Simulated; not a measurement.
# SnSe: energy landscapes, part 3 of 3

This session takes SnSe and sets out to compute the harmonic modes and freeze in mode 4 at growing amplitude.

DFT PBE+D3(BJ), scalar-relativistic, plane waves, PAW. The steps go on from the part before.

## Step 17: At x = 0.150 Å

Contents of input.yaml:

```yaml
crystal:
  lattice:
    - [0.0, -2.9887688397, -2.9887688397]
    - [0.0, 2.9887688397, -2.9887688397]
    - [5.9775376794, 0.0, 0.0]
  atoms:
    - { symbol: Sn, position: [0.5166935718, 0.4833064282, 0.5] }
    - { symbol: Sn, position: [0.0166935718, -0.0166935718, 0.0] }
    - { symbol: Se, position: [0.4749060553, 0.5250939447, 0.0] }
    - { symbol: Se, position: [-0.0250939447, 0.0250939447, 0.5] }
basis:
  ecutwfc: 420
kpoints:
  mp_grid: { grid: [8, 8, 6] }
hamiltonian:
  xc: pbe
  dispersion: d3bj
scf:
  occupations: { method: gaussian, width: 0.05 }
output:
  forces: true
  stress: true
  eigenvalues: true
```

Launch:

```sh
> dft run input.yaml --threads 2 --pin off --max-ram 5120MiB --backend cpu --events-out ev --progress --plain --runs-dir out
```

Log, cut to the lines that bear on the results:

```text
Warning: RAYON_NUM_THREADS=2 ignored (pool sized by the plan → 2); use --threads N
[...]
Pseudopotentials: kind: paw
Pseudopotential: Sn, paw, valence charge 14, recommended cutoff 420 eV (normal), Sn.paw
Pseudopotential: Se, paw, valence charge 16, recommended cutoff 420 eV (normal), Se.paw
Functional definition: PBE
[...]
Crystal: 4 atoms, lattice volume = 106.792 Å³
[...]
--- Forces (eV/Å), atoms counted from 1 ---
  atom   1  Sn     0.00000000     0.29876823    -0.00000000
  atom   2  Sn     0.00000000     0.29876823    -0.00000000
  atom   3  Se     0.00000000    -0.29877793     0.00000000
  atom   4  Se     0.00000000    -0.29877793    -0.00000000
[...]
--- Stress (GPa, compression-positive) ---
        0.287162       0.000000       0.000000
        0.000000       2.428524       0.000000
        0.000000      -0.000000       0.220621
  P = ⅓ Tr σ = 0.9788 GPa (9.788 kbar)
--- Band table (eV; the first three rows and the last of 84) ---
[...]
```

Wall time 20 s (2 threads of AMD EPYC (Zen 3), shared host); peak memory 0.53 GiB.

## Step 18: Changed: mp_grid.grid [6, 6, 5], preconditioner kerker_dos

Changes to input.yaml since step 17:

```diff
@@ -13,3 +13,3 @@
 kpoints:
-  mp_grid: { grid: [8, 8, 6] }
+  mp_grid: { grid: [6, 6, 5] }
 hamiltonian:
@@ -19,5 +19,6 @@
   occupations: { method: gaussian, width: 0.05 }
+  mixing: { preconditioner: kerker_dos }
 output:
   forces: true
+  eigenvalues: true
   stress: true
-  eigenvalues: true
```

Launch:

```sh
> dft run input.yaml --threads 2 --pin off --max-ram 5120MiB --backend cpu --events-out ev --progress --plain --runs-dir out
```

Log, cut to the lines that bear on the results:

```text
Warning: RAYON_NUM_THREADS=2 ignored (pool sized by the plan → 2); use --threads N
[...]
[... 4 set-up lines as earlier in the session ...]
[...]
Crystal: 4 atoms, lattice volume = 106.792 Å³
[...]
--- Forces (eV/Å), atoms counted from 1 ---
  atom   1  Sn    -0.00000000     0.28709294    -0.00000000
  atom   2  Sn    -0.00000000     0.28709294    -0.00000000
  atom   3  Se     0.00000000    -0.28707330    -0.00000000
  atom   4  Se     0.00000000    -0.28707330    -0.00000000
[...]
--- Stress (GPa, compression-positive) ---
        0.196240       0.000000       0.000000
        0.000000       2.410707      -0.000000
        0.000000       0.000000       0.139777
  P = ⅓ Tr σ = 0.9156 GPa (9.156 kbar)
--- Band table (eV; the first three rows and the last of 39) ---
[...]
```

Wall time 11 s (2 threads of AMD EPYC (Zen 3), shared host); peak memory 0.42 GiB.

| run | ending | energy change | pressure (GPa) | gap (eV) | force (eV/Å) | cycles | time |
| --- | --- | --- | --- | --- | --- | --- | --- |
| step 17 | converged | 0 | 1.0 | 0.62 | 0.30 | 6 | 20 s |
| variant | converged | -2.3 meV/atom | 0.9 | 0.57 | 0.29 | 7 | 11 s |

Changing the k-point mesh and mixing moves the energy by -2.3 meV/atom, and the gap on the mesh goes from 0.62 to 0.57 eV. The energy is not variational in the mesh, so the sign tells nothing. Of the settings changed, the mesh is the one that moves energies this far. A gap read on a mesh depends on which points the mesh holds, and a coarse mesh shifts the density too. Cost: 7 SCF cycles against 6, 11 s against 20 s.

## Step 19: Point x = 0.050 Å

Contents of input.yaml:

```yaml
crystal:
  lattice:
    - [0.0, -2.9887688397, -2.9887688397]
    - [0.0, 2.9887688397, -2.9887688397]
    - [5.9775376794, 0.0, 0.0]
  atoms:
    - { symbol: Sn, position: [0.5055645239, 0.4944354761, 0.5] }
    - { symbol: Sn, position: [0.0055645239, -0.0055645239, 0.0] }
    - { symbol: Se, position: [0.4916353518, 0.5083646482, 0.0] }
    - { symbol: Se, position: [-0.0083646482, 0.0083646482, 0.5] }
basis:
  ecutwfc: 420
kpoints:
  mp_grid: { grid: [8, 8, 6] }
hamiltonian:
  xc: pbe
  dispersion: d3bj
scf:
  occupations: { method: gaussian, width: 0.05 }
output:
  forces: true
  stress: true
  eigenvalues: true
```

Launch:

```sh
> dft run input.yaml --threads 2 --pin off --max-ram 5120MiB --backend cpu --events-out ev --progress --plain --runs-dir out
```

Log, cut to the lines that bear on the results:

```text
[...]
SCF converged after 6 iterations
Free energy (F): -22989.733705 eV
[...]
E sigma→0 (E₀):  -22989.733705 eV
Fermi energy:    9.576014 eV
[...]
--- Forces (eV/Å), atoms counted from 1 ---
  atom   1  Sn     0.00000000     0.03086761    -0.00000000
  atom   2  Sn     0.00000000     0.03086761    -0.00000000
  atom   3  Se     0.00000000    -0.03085965    -0.00000000
  atom   4  Se     0.00000000    -0.03085965    -0.00000000
[...]
--- Stress (GPa, compression-positive) ---
        0.010106       0.000000       0.000000
        0.000000       0.187247      -0.000000
        0.000000      -0.000000      -0.029779
  P = ⅓ Tr σ = 0.0559 GPa (0.559 kbar)
--- Band table (eV; the first three rows and the last of 84) ---
[...]
```

Wall time 22 s (2 threads of AMD EPYC (Zen 3), shared host); peak memory 0.52 GiB.

## Step 20: Variant: xc rpbe, occupations.method methfessel_paxton, occupations.width 0.1, ecutwfc left out

Changes to input.yaml since step 19:

```diff
@@ -10,4 +10,2 @@
     - { symbol: Se, position: [-0.0083646482, 0.0083646482, 0.5] }
-basis:
-  ecutwfc: 420
 kpoints:
@@ -15,9 +13,9 @@
 hamiltonian:
-  xc: pbe
+  xc: rpbe
   dispersion: d3bj
 scf:
-  occupations: { method: gaussian, width: 0.05 }
+  occupations: { method: methfessel_paxton, width: 0.1 }
 output:
   forces: true
+  eigenvalues: true
   stress: true
-  eigenvalues: true
```

Launch:

```sh
> dft run input.yaml --threads 2 --pin off --max-ram 5120MiB --backend cpu --events-out ev --progress --plain --runs-dir out
```

Log, cut to the lines that bear on the results:

```text
Warning: RAYON_NUM_THREADS=2 ignored (pool sized by the plan → 2); use --threads N
[...]
[... 3 set-up lines as earlier in the session ...]
Functional definition: RPBE
[...]
Crystal: 4 atoms, lattice volume = 106.792 Å³
[...]
--- Forces (eV/Å), atoms counted from 1 ---
  atom   1  Sn    -0.00000000     0.06951281    -0.00000000
  atom   2  Sn    -0.00000000     0.06951281    -0.00000000
  atom   3  Se     0.00000000    -0.06950510     0.00000000
  atom   4  Se     0.00000000    -0.06950510     0.00000000
[...]
--- Stress (GPa, compression-positive) ---
       -9.974162       0.000000       0.000000
        0.000000      -9.722111       0.000000
        0.000000      -0.000000     -10.011162
  P = ⅓ Tr σ = -9.9025 GPa (-99.025 kbar)
--- Band table (eV; the first three rows and the last of 84) ---
[...]
```

Run time: 23 s. Hardware: 2 threads of AMD EPYC (Zen 3), shared host; peak memory 0.52 GiB.

| run | ending | energy change | pressure (GPa) | gap (eV) | force (eV/Å) | cycles | time |
| --- | --- | --- | --- | --- | --- | --- | --- |
| step 19 | converged | - | 0.1 | 0.42 | 0.03 | 6 | 22 s |
| variant | converged | not comparable | -9.9 | 0.41 | 0.07 | 7 | 23 s |

A change of functional puts the total energy on another scale; the pressure goes from 0.1 to -9.9 GPa and the largest force goes from 0.03 to 0.07 eV/Å. The smearing changed too.

## Step 21: The scan collected

All points in order; energies are free energies above the reference cell:

| x (Å) | ΔE (meV/cell) | force along the mode (eV/Å) | pressure (GPa) | gap on the mesh (eV) |
| --- | --- | --- | --- | --- |
| -0.400 | 1446.5 | 13.644 | 10.0 | 1.19 |
| -0.200 | 120.3 | 2.059 | 1.9 | 0.75 |
| 0.000 | 0.0 | 0.000 | -0.1 | 0.40 |
| 0.050 | 2.2 | -0.103 | 0.1 | 0.42 |
| 0.100 | 13.3 | -0.384 | 0.4 | 0.50 |
| 0.150 | 46.1 | -0.995 | 1.0 | 0.62 |
| 0.250 | 261.4 | -3.691 | 3.1 | 0.83 |
| 0.300 | 501.2 | -6.030 | 4.8 | 0.95 |
| 0.350 | 879.3 | -9.262 | 7.0 | 1.08 |

Not run, since symmetry makes them alike: 0.400 repeats -0.400, -0.300 repeats 0.300, 0.200 repeats -0.200, -0.100 repeats 0.100. Energy, pressure and gap are the same there.

## Step 22: What came out

What follows sums up all 3 parts.

```
                                                                             quantity                                                                                                         value
                                                                                modes                                                                                          12 from 0 to 82 cm⁻¹
                                 harmonic wavenumber of the mode (frozen normal mode)                                                                                                       39 cm⁻¹
              the same from the force at an amplitude of 0.050 Å (frozen normal mode)                                                                                                       46 cm⁻¹
                                         step 3, run with max_iter 1 (against step 2)                                                                                    not converged, 1 SCF cycle
                        step 8, run with chi_scale 0.0, accuracy low (against step 7)                                                                                                  0.0 meV/atom
                 step 11, run with ecutrho_ratio 9, n_extra_bands 2 (against step 10)                                                                                                  0.0 meV/atom
             step 14, run with occupations.width 0.15, accuracy low (against step 13)                                                                                                  0.0 meV/atom
                           step 16, run with mp_grid.grid [4, 4, 3] (against step 15)  -21.9 meV/atom; the gap on the mesh goes from 0.83 to 0.99 eV; the largest force goes from 1.11 to 1.07 eV/Å
step 18, run with mp_grid.grid [6, 6, 5], preconditioner kerker_dos (against step 17)                                                  -2.3 meV/atom; the gap on the mesh goes from 0.62 to 0.57 eV
```

What this shows: Normal modes: no mode of this cell is imaginary beyond 10 cm⁻¹; other wave vectors were not probed. Frozen normal mode: the force at the smallest amplitude gives 46 cm⁻¹ against 39 cm⁻¹ from the phonon run; the difference shows that the curve is already anharmonic at that amplitude. No sampled point lies below the undisturbed cell. The gap on the mesh stays between 0.40 and 1.19 eV.
